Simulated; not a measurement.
**NaAs+ (doublet): one geometry, many settings at distance As1–Na2 = 4.252 Å**

What do other methods and options give for NaAs+ (doublet) at this geometry, and how long do they take?

Program: an electronic-structure code, Gaussian basis. Level of theory: the settings change from run to run. These are calculated values, not measurements.

42 further runs of the same task are left out: 32 for a known fault of the program, 1 for a mislabelled method, 8 that didn't finish, 1 set aside as unsound or not needed.

### 1 The system

The geometry derives from a PBE0/def2-TZVP stationary point (not a proven minimum). One bond is set to the value named and the two fragments are kept rigid. No spin-orbit coupling is included. The filled d shell of As may be among the frozen orbitals whatever the setting's name suggests; the logs give the count.

2 atoms, charge 1, spin multiplicity 2.

Atoms are counted from 1 here; the program's logs count them from 0.

No contacts short enough for the rule that draws bonds.

### 2 CISD/6-31G*

Contents of in.yaml:

```yaml
crystal:
  periodic: [false, false, false]
  atoms:
    - {symbol: As, position_ang: [0.000000, 0.000000, 0.000000]}
    - {symbol: Na, position_ang: [0.000000, 0.000000, 4.252000]}
basis:
  gaussian: {orbitals: "6-31G*", fitting: {mean_field: def2-universal-jkfit}}
total_charge: 1
magnetization: {spin_polarized: false, initial_magnetization: 1}
correlation: {active_space: {ras: {orbitals: [2, 1, 32], electrons: 5, max_holes: 2, max_particles: 2}, fixed_orbitals: true}}
```

Started as:

```
dft run in.yaml --threads 1 --pin off --events-out ev --progress --plain --max-ram 2393MiB
```

What it wrote:

```text
Functional definition: HF
  name "HF"
  cite "Fock, Z. Phys. 61, 126 (1930) doi:10.1007/BF01340294"
  parent pbe
  exchange = exact_x
  correlation = 0
378 factors; integrals over basis functions are off by at most 2.7e-1 eV
mean field evaluation 1: about -65184.2778 eV, gradient 1.2e1 eV
mean field evaluation 2: about -65184.5611 eV, gradient 8.2e0 eV
mean field evaluation 4: about -65184.6127 eV, gradient 2.1e-1 eV
mean field evaluation 8: about -65184.6126 eV, gradient 4.6e-1 eV
mean field evaluation 16: about -65184.2207 eV, gradient 3.4e0 eV
mean field evaluation 32: about -65184.0281 eV, gradient 2.8e-1 eV
mean field evaluation 64: about -65184.2798 eV, gradient 1.4e-4 eV
mean field -65184.61333787 eV, -2395.4903564489 hartree, gradient 2.7e-6 eV, S^2 0.750000; 15 other end points of the search recorded, 0 dependent functions left out
reference -65184.61333787 eV, -2395.4903564489 hartree; 22, 21 occupied and 32, 33 virtual orbitals, 378 factors
state -65186.84968483 eV, -2395.5725406837 hartree
Total energy: -65186.84968483 eV, -2395.5725406837 hartree
```

Run time: 6 s. Hardware: 1 thread of Arm Neoverse N1, shared host.

From the report: 3,539 determinants.

### 3 MP2 on ROHF/STO-3G

Contents of in.yaml:

```yaml
crystal:
  periodic: [false, false, false]
  atoms:
    - {symbol: As, position_ang: [0.000000, 0.000000, 0.000000]}
    - {symbol: Na, position_ang: [0.000000, 0.000000, 4.252000]}
basis:
  gaussian: {orbitals: STO-3G, fitting: {mean_field: def2-universal-jkfit}}
total_charge: 1
magnetization: {spin_polarized: false, initial_magnetization: 1}
correlation: {method: mp2, electrons: valence}
output: {forces: true}
```

Same command.

What it wrote:

```text
Functional definition: HF
  name "HF"
  cite "Fock, Z. Phys. 61, 126 (1930) doi:10.1007/BF01340294"
  parent pbe
  exchange = exact_x
  correlation = 0
378 factors; integrals over basis functions are off by at most 1.7e-2 eV
mean field evaluation 1: about -64462.0698 eV, gradient 9.0e0 eV
mean field evaluation 2: about -64462.2053 eV, gradient 1.9e0 eV
mean field evaluation 4: about -64462.2107 eV, gradient 1.4e-1 eV
mean field evaluation 8: about -64462.2100 eV, gradient 8.3e-1 eV
mean field evaluation 16: about -64462.0625 eV, gradient 1.6e-7 eV
mean field evaluation 32: about -64461.9843 eV, gradient 2.1e-1 eV
mean field evaluation 64: about -64461.9015 eV, gradient 1.7e-4 eV
mean field -64462.21083484 eV, -2368.9425541245 hartree, gradient 1.2e-6 eV, S^2 0.750000; 13 other end points of the search recorded, 0 dependent functions left out
unrestricted determinant -64463.59770554 eV, -2368.9935206826 hartree, S^2 1.7475
10 core orbitals not correlated: weight in the atoms' cores, before any rotation towards them, 1.000 or more for the frozen orbitals, at most 0.000 for the correlated occupied ones
reference -64462.21083484 eV, -2368.9425541245 hartree; 12, 11 occupied and 5, 6 virtual orbitals, 378 factors
second order -1.27171447 eV of doubles, -0.00007041 eV of singles
the calculation of the forces begins
WARN: the method's energy lies above the unrestricted determinant's, so it is not that of the lowest state
Total energy: -64463.48261973 eV, -2368.9892913570 hartree
Atom 0 at     0.000000     0.000000     0.000000 Å, force    -0.000000    -0.000000     0.204559 eV/Å
Atom 1 at     0.000000     0.000000     4.252000 Å, force     0.000000     0.000000    -0.204559 eV/Å
Dipole moment:     0.000000    -0.000000     3.176790 e Å
```

Wall time 2.1 s (1 thread of Arm Neoverse N1, shared host).

The report marks this result as in doubt.

### 4 MP2 on ROHF/STO-3G

Contents of in.yaml:

```yaml
crystal:
  periodic: [false, false, false]
  atoms:
    - {symbol: As, position_ang: [0.000000, 0.000000, 0.000000]}
    - {symbol: Na, position_ang: [0.000000, 0.000000, 4.252000]}
basis:
  gaussian: {orbitals: STO-3G}
total_charge: 1
magnetization: {spin_polarized: false, initial_magnetization: 1}
correlation: {method: mp2, electrons: outside_noble_gas}
scf: {lower_state_search: light}
output: {forces: true}
```

Launched as before.

What it wrote:

```text
Functional definition: HF
  name "HF"
  cite "Fock, Z. Phys. 61, 126 (1930) doi:10.1007/BF01340294"
  parent pbe
  exchange = exact_x
  correlation = 0
250 factors; integrals over basis functions are off by at most 4.7e-5 eV
mean field evaluation 1: about -64462.0654 eV, gradient 8.9e0 eV
mean field evaluation 2: about -64462.0655 eV, gradient 9.0e0 eV
mean field evaluation 4: about -64462.2063 eV, gradient 1.4e-1 eV
mean field evaluation 8: about -64462.2068 eV, gradient 8.7e-5 eV
mean field evaluation 16: about -64462.0566 eV, gradient 1.0e0 eV
mean field evaluation 32: about -64461.8975 eV, gradient 1.9e-6 eV
mean field evaluation 64: about -64462.0585 eV, gradient 1.7e-4 eV
mean field evaluation 96: about -64461.8975 eV, gradient 1.2e-2 eV
mean field -64462.20677659 eV, -2368.9424049866 hartree, gradient 1.2e-6 eV, S^2 0.750000; 13 other end points of the search recorded, 0 dependent functions left out
mean field evaluation 128: about -64462.2069 eV, gradient 1.5e-4 eV
unrestricted determinant -64463.59365151 eV, -2368.9933717000 hartree, S^2 1.7475
19 core orbitals not correlated: weight in the atoms' cores, before any rotation towards them, 1.000 or more for the frozen orbitals, at most 0.000 for the correlated occupied ones
reference -64462.20677659 eV, -2368.9424049866 hartree; 3, 2 occupied and 5, 6 virtual orbitals, 250 factors
second order -0.23407646 eV of doubles, -0.00007041 eV of singles
the calculation of the forces begins
WARN: the method's energy lies above the unrestricted determinant's, so it is not that of the lowest state
Total energy: -64462.44092346 eV, -2368.9510097252 hartree
Atom 0 at     0.000000     0.000000     0.000000 Å, force    -0.000000    -0.000000     0.202680 eV/Å
Atom 1 at     0.000000     0.000000     4.252000 Å, force     0.000000     0.000000    -0.202680 eV/Å
Dipole moment:     0.000000    -0.000000     3.177261 e Å
```

It took 1.6 s on 1 thread of Arm Neoverse N1, shared host.

The report marks this result as in doubt.

### 5 BCCD(T) on ROHF/6-31G

Contents of in.yaml:

```yaml
crystal:
  periodic: [false, false, false]
  atoms:
    - {symbol: As, position_ang: [0.000000, 0.000000, 0.000000]}
    - {symbol: Na, position_ang: [0.000000, 0.000000, 4.252000]}
basis:
  gaussian: {orbitals: 6-31G}
total_charge: 1
magnetization: {spin_polarized: false, initial_magnetization: 1}
correlation: {method: bccd_t, electrons: all}
scf: {lower_state_search: light}
```

Launched as before.

What it wrote:

```text
Functional definition: HF
  name "HF"
  cite "Fock, Z. Phys. 61, 126 (1930) doi:10.1007/BF01340294"
  parent pbe
  exchange = exact_x
  correlation = 0
382 factors; integrals over basis functions are off by at most 4.4e-4 eV
mean field evaluation 1: about -65183.1051 eV, gradient 1.1e1 eV
mean field evaluation 2: about -65183.1061 eV, gradient 1.1e1 eV
mean field evaluation 4: about -65183.3867 eV, gradient 5.1e-1 eV
mean field evaluation 8: about -65183.3909 eV, gradient 1.5e-3 eV
mean field evaluation 16: about -65183.3895 eV, gradient 1.8e-1 eV
mean field evaluation 32: about -65183.0663 eV, gradient 3.0e-6 eV
mean field evaluation 64: about -65183.1103 eV, gradient 1.4e0 eV
mean field evaluation 96: about -65182.7896 eV, gradient 6.1e-1 eV
mean field evaluation 128: about -65183.0663 eV, gradient 3.9e-6 eV
mean field evaluation 160: about -65182.7855 eV, gradient 1.5e0 eV
mean field evaluation 192: about -65183.0663 eV, gradient 2.5e-3 eV
mean field evaluation 224: about -65183.3838 eV, gradient 7.1e-1 eV
mean field evaluation 256: about -65182.7945 eV, gradient 3.0e-2 eV
mean field evaluation 288: about -65170.7903 eV, gradient 2.0e-1 eV
mean field evaluation 320: about -65176.4955 eV, gradient 5.4e0 eV
mean field evaluation 352: about -65178.0371 eV, gradient 1.3e1 eV
mean field evaluation 384: about -65182.7944 eV, gradient 7.3e-2 eV
mean field evaluation 416: about -65178.7932 eV, gradient 4.1e-1 eV
mean field -65183.39091699 eV, -2395.4454333101 hartree, gradient 2.5e-6 eV, S^2 0.750000; 15 other end points of the search recorded, 0 dependent functions left out
mean field evaluation 448: about -65184.3084 eV, gradient 2.5e-2 eV
mean field evaluation 480: about -65183.4039 eV, gradient 2.3e-6 eV
mean field evaluation 512: about -65183.4039 eV, gradient 1.7e-2 eV
mean field evaluation 544: about -65184.3088 eV, gradient 3.4e-2 eV
mean field evaluation 576: about -65184.2824 eV, gradient 4.8e-4 eV
mean field evaluation 608: about -65184.2824 eV, gradient 1.7e-4 eV
mean field evaluation 640: about -65184.2824 eV, gradient 2.2e-2 eV
mean field evaluation 672: about -65183.0740 eV, gradient 2.8e0 eV
determinant -65183.39091699 eV, -2395.4454333101 hartree, with singles and doubles -65189.36735905 eV, -2395.6650635050 hartree
determinant -65183.06625431 eV, -2395.4335021766 hartree, with singles and doubles -65189.08867851 eV, -2395.6548221840 hartree
determinant -65182.79453550 eV, -2395.4235166947 hartree, with singles and doubles -65188.69227794 eV, -2395.6402547318 hartree
determinant -65183.39091699 eV, -2395.4454333101 hartree, with singles and doubles -65189.37721168 eV, -2395.6654255824 hartree
determinant -65183.06625431 eV, -2395.4335021766 hartree, with singles and doubles -65189.10189829 eV, -2395.6553080019 hartree
unrestricted determinant -65184.30885503 eV, -2395.4791669109 hartree, S^2 1.7519
reference -65183.39091699 eV, -2395.4454333101 hartree; 22, 21 occupied and 20, 21 virtual orbitals, 382 factors
second order -6.16301359 eV of doubles, -0.00824773 eV of singles
cycle   1  -5.98122969 eV  change    5.1e-3 eV  update   4.0e-3
cycle   2  -5.97753382 eV  change    3.7e-3 eV  update   1.0e-3
cycle   3  -5.97871747 eV  change   -1.2e-3 eV  update   5.2e-4
cycle   4  -5.97806492 eV  change    6.5e-4 eV  update   2.3e-4
cycle   5  -5.97826922 eV  change   -2.0e-4 eV  update   8.5e-5
cycle   6  -5.97827531 eV  change   -6.1e-6 eV  update   5.4e-5
cycle   7  -5.97816893 eV  change    1.1e-4 eV  update   3.7e-5
cycle   8  -5.97817206 eV  change   -3.1e-6 eV  update   2.7e-5
cycle   9  -5.97815194 eV  change    2.0e-5 eV  update   1.8e-5
cycle  10  -5.97811285 eV  change    3.9e-5 eV  update   1.2e-5
perturbative correction -0.10157449 eV, -0.0037327935 hartree
Total energy: -65189.47060433 eV, -2395.6688576988 hartree
```

Run time: 30 s. Hardware: 1 thread of Arm Neoverse N1, shared host.

From the report: correlation -6.0797 eV; largest double amplitude 0.26.

### 6 CCSD(T) on UHF/def2-SVP

Contents of in.yaml:

```yaml
crystal:
  periodic: [false, false, false]
  atoms:
    - {symbol: As, position_ang: [0.000000, 0.000000, 0.000000]}
    - {symbol: Na, position_ang: [0.000000, 0.000000, 4.252000]}
basis:
  gaussian: {orbitals: def2-SVP}
total_charge: 1
magnetization: {spin_polarized: true, initial_magnetization: 1}
correlation: {method: ccsd_t, electrons: all, diis_vectors: 4}
```

The command is unchanged.

What it wrote:

```text
Functional definition: HF
  name "HF"
  cite "Fock, Z. Phys. 61, 126 (1930) doi:10.1007/BF01340294"
  parent pbe
  exchange = exact_x
  correlation = 0
448 factors; integrals over basis functions are off by at most 3.4e-4 eV
mean field evaluation 1: about -65183.4075 eV, gradient 8.9e0 eV
mean field evaluation 2: about -65183.4088 eV, gradient 8.9e0 eV
mean field evaluation 4: about -65183.8135 eV, gradient 6.9e-1 eV
mean field evaluation 8: about -65183.8216 eV, gradient 9.3e-4 eV
mean field evaluation 16: about -65183.8216 eV, gradient 3.7e-4 eV
mean field evaluation 32: about -65184.9582 eV, gradient 2.8e-2 eV
mean field evaluation 64: about -65183.8216 eV, gradient 6.5e-5 eV
mean field evaluation 96: about -65183.4580 eV, gradient 1.1e-3 eV
mean field evaluation 128: about -65184.9613 eV, gradient 2.8e-2 eV
mean field evaluation 160: about -65184.9621 eV, gradient 1.3e-3 eV
mean field evaluation 192: about -65174.8084 eV, gradient 1.8e1 eV
mean field evaluation 224: about -65182.0262 eV, gradient 9.8e0 eV
mean field evaluation 256: about -65184.9327 eV, gradient 4.5e-1 eV
mean field evaluation 288: about -65184.9332 eV, gradient 1.3e-6 eV
mean field evaluation 320: about -65184.9332 eV, gradient 2.4e-3 eV
mean field evaluation 352: about -65177.0595 eV, gradient 1.8e1 eV
mean field evaluation 384: about -65178.7002 eV, gradient 4.2e-3 eV
mean field evaluation 416: about -65178.6568 eV, gradient 8.0e-2 eV
mean field evaluation 448: about -65184.9231 eV, gradient 7.9e-1 eV
mean field evaluation 480: about -65183.4580 eV, gradient 2.2e-3 eV
mean field evaluation 512: about -65184.9321 eV, gradient 3.2e-1 eV
mean field evaluation 544: about -65183.8216 eV, gradient 4.2e-4 eV
mean field evaluation 576: about -65178.5900 eV, gradient 5.4e-2 eV
mean field evaluation 608: about -65183.8216 eV, gradient 2.2e-4 eV
mean field evaluation 640: about -65183.1744 eV, gradient 6.8e-3 eV
mean field evaluation 672: about -65180.3663 eV, gradient 1.3e0 eV
mean field evaluation 704: about -65184.9614 eV, gradient 2.0e-1 eV
mean field evaluation 736: about -65183.8207 eV, gradient 1.9e-1 eV
mean field evaluation 768: about -65183.4580 eV, gradient 1.5e-3 eV
mean field evaluation 800: about -65182.2597 eV, gradient 6.0e0 eV
mean field evaluation 832: about -65182.4498 eV, gradient 3.1e0 eV
mean field evaluation 864: about -65180.7064 eV, gradient 5.8e-2 eV
mean field evaluation 896: about -65182.8098 eV, gradient 5.6e0 eV
mean field evaluation 928: about -65184.9332 eV, gradient 2.4e-3 eV
mean field evaluation 960: about -65183.4572 eV, gradient 1.8e-1 eV
mean field evaluation 992: about -65184.9312 eV, gradient 4.5e-2 eV
mean field evaluation 1024: about -65178.6665 eV, gradient 1.7e0 eV
mean field evaluation 1056: about -65178.4329 eV, gradient 4.2e-3 eV
mean field evaluation 1088: about -65180.6527 eV, gradient 2.0e0 eV
mean field evaluation 1120: about -65184.9223 eV, gradient 8.2e-1 eV
mean field evaluation 1152: about -65183.8181 eV, gradient 2.9e-1 eV
mean field evaluation 1184: about -65178.4076 eV, gradient 2.7e-1 eV
mean field evaluation 1216: about -65184.9327 eV, gradient 2.9e-1 eV
mean field evaluation 1248: about -65183.8216 eV, gradient 1.0e-2 eV
mean field evaluation 1280: about -65183.7872 eV, gradient 1.7e0 eV
mean field evaluation 1312: about -65183.4580 eV, gradient 4.7e-3 eV
mean field evaluation 1344: about -65183.1744 eV, gradient 7.2e-3 eV
mean field evaluation 1376: about -65180.6643 eV, gradient 2.9e0 eV
mean field evaluation 1408: about -65178.4331 eV, gradient 5.4e-2 eV
mean field evaluation 1440: about -65178.4085 eV, gradient 1.9e-3 eV
mean field evaluation 1472: about -65178.3882 eV, gradient 8.8e-1 eV
mean field evaluation 1504: about -65183.8215 eV, gradient 4.2e-2 eV
mean field evaluation 1536: about -65183.7092 eV, gradient 2.2e0 eV
mean field evaluation 1568: about -65180.9317 eV, gradient 1.1e0 eV
mean field evaluation 1600: about -65179.5840 eV, gradient 1.3e1 eV
mean field evaluation 1632: about -65184.9332 eV, gradient 1.0e-2 eV
mean field evaluation 1664: about -65178.4085 eV, gradient 8.8e-4 eV
mean field evaluation 1696: about -65183.4580 eV, gradient 2.5e-3 eV
mean field evaluation 1728: about -65183.1736 eV, gradient 1.8e-1 eV
mean field evaluation 1760: about -65180.6471 eV, gradient 3.6e0 eV
mean field evaluation 1792: about -65182.8843 eV, gradient 5.5e0 eV
mean field evaluation 1824: about -65178.4331 eV, gradient 7.7e-2 eV
mean field evaluation 1856: about -65182.4855 eV, gradient 1.1e1 eV
mean field evaluation 1888: about -65184.9332 eV, gradient 1.7e-2 eV
mean field evaluation 1920: about -65180.8326 eV, gradient 1.3e-3 eV
mean field evaluation 1952: about -65178.4085 eV, gradient 4.1e-3 eV
mean field evaluation 1984: about -65178.0551 eV, gradient 7.1e0 eV
mean field evaluation 2016: about -65183.4576 eV, gradient 1.7e-1 eV
mean field evaluation 2048: about -65183.8216 eV, gradient 1.7e-3 eV
mean field evaluation 2080: about -65183.4580 eV, gradient 4.9e-3 eV
mean field evaluation 2112: about -65183.1744 eV, gradient 1.8e-3 eV
mean field -65184.96209076 eV, -2395.5031728812 hartree, gradient 5.2e-9 eV, S^2 1.780435; 20 other end points of the search recorded, 0 dependent functions left out
determinant -65184.96209076 eV, -2395.5031728812 hartree, with singles and doubles -65190.90602927 eV, -2395.7216085924 hartree
determinant -65184.93321771 eV, -2395.5021118160 hartree, with singles and doubles -65190.89858333 eV, -2395.7213349591 hartree
determinant -65183.82162628 eV, -2395.4612615845 hartree, with singles and doubles -65189.98168911 eV, -2395.6876397183 hartree
determinant -65183.45803601 eV, -2395.4478998886 hartree, with singles and doubles -65189.68586559 eV, -2395.6767684043 hartree
determinant -65183.17436390 eV, -2395.4374751307 hartree, with singles and doubles -65189.48231634 eV, -2395.6692881073 hartree
determinant -65184.96209076 eV, -2395.5031728812 hartree, with singles and doubles -65190.90467992 eV, -2395.7215590049 hartree
determinant -65184.96209076 eV, -2395.5031728812 hartree, with singles and doubles -65190.90446486 eV, -2395.7215511013 hartree
determinant -65184.93321771 eV, -2395.5021118160 hartree, with singles and doubles -65190.89193708 eV, -2395.7210907140 hartree
determinant -65183.82162628 eV, -2395.4612615845 hartree, with singles and doubles -65189.99029046 eV, -2395.6879558120 hartree
determinant -65183.45803601 eV, -2395.4478998886 hartree, with singles and doubles -65189.69645424 eV, -2395.6771575301 hartree
determinant -65183.17436390 eV, -2395.4374751307 hartree, with singles and doubles -65189.53199800 eV, -2395.6711138746 hartree
reference -65184.93321771 eV, -2395.5021118160 hartree; 22, 21 occupied and 25, 26 virtual orbitals, 448 factors
second order -5.60434308 eV of doubles, -0.00000000 eV of singles
cycle   1  -5.95872187 eV  change   -2.5e-6 eV  update   5.0e-6
perturbative correction -0.40822489 eV, -0.0150019881 hartree
WARN: the results are in doubt because among natural orbitals full CI differs from the method by +1.363 eV
Total energy: -65191.30016447 eV, -2395.7360927940 hartree
In doubt: among natural orbitals full CI differs from the method by +1.363 eV
```

It took 2.5 min on 1 thread of Arm Neoverse N1, shared host.

From the report: ⟨S²⟩ of the determinant 1.779 (pure doublet: 0.75); correlation -6.3669 eV; T1 0.004; largest double amplitude 0.21. The determinant is far from a pure spin state, so its energy mixes those of several spin states (harmless only where they are near-degenerate, as at dissociation). The program marks this result as in doubt; its last lines say why.

### 7 All runs side by side

 † marks a result that the program doubts.

| level | correlated | functions | energy (eV) | time |
| --- | --- | --- | --- | --- |
| CISD/6-31G* | outside noble gas | 54 | -65186.8497 | 6 s |
| MP2 on ROHF/STO-3G † | valence | 27 | -64463.4826 | 2.1 s |
| MP2 on ROHF/STO-3G † | outside noble gas | 27 | -64462.4409 | 1.6 s |
| BCCD(T) on ROHF/6-31G | all | 42 | -65189.4706 | 30 s |
| CCSD(T) on UHF/def2-SVP † | all | 47 | -65191.3002 | 2.5 min |

### 8 Summary of results

| quantity | value |
| --- | --- |
| runs | 5 |
| quickest | MP2 on ROHF/STO-3G †, 1.6 s |
| slowest | CCSD(T) on UHF/def2-SVP †, 2.5 min |

What this shows: Total energies in different bases, with other cores or another treatment of relativity can't be set against each other. CCSD(T) on UHF/def2-SVP † took 96 times as long as MP2 on ROHF/STO-3G †; the jobs differ in more than the method.
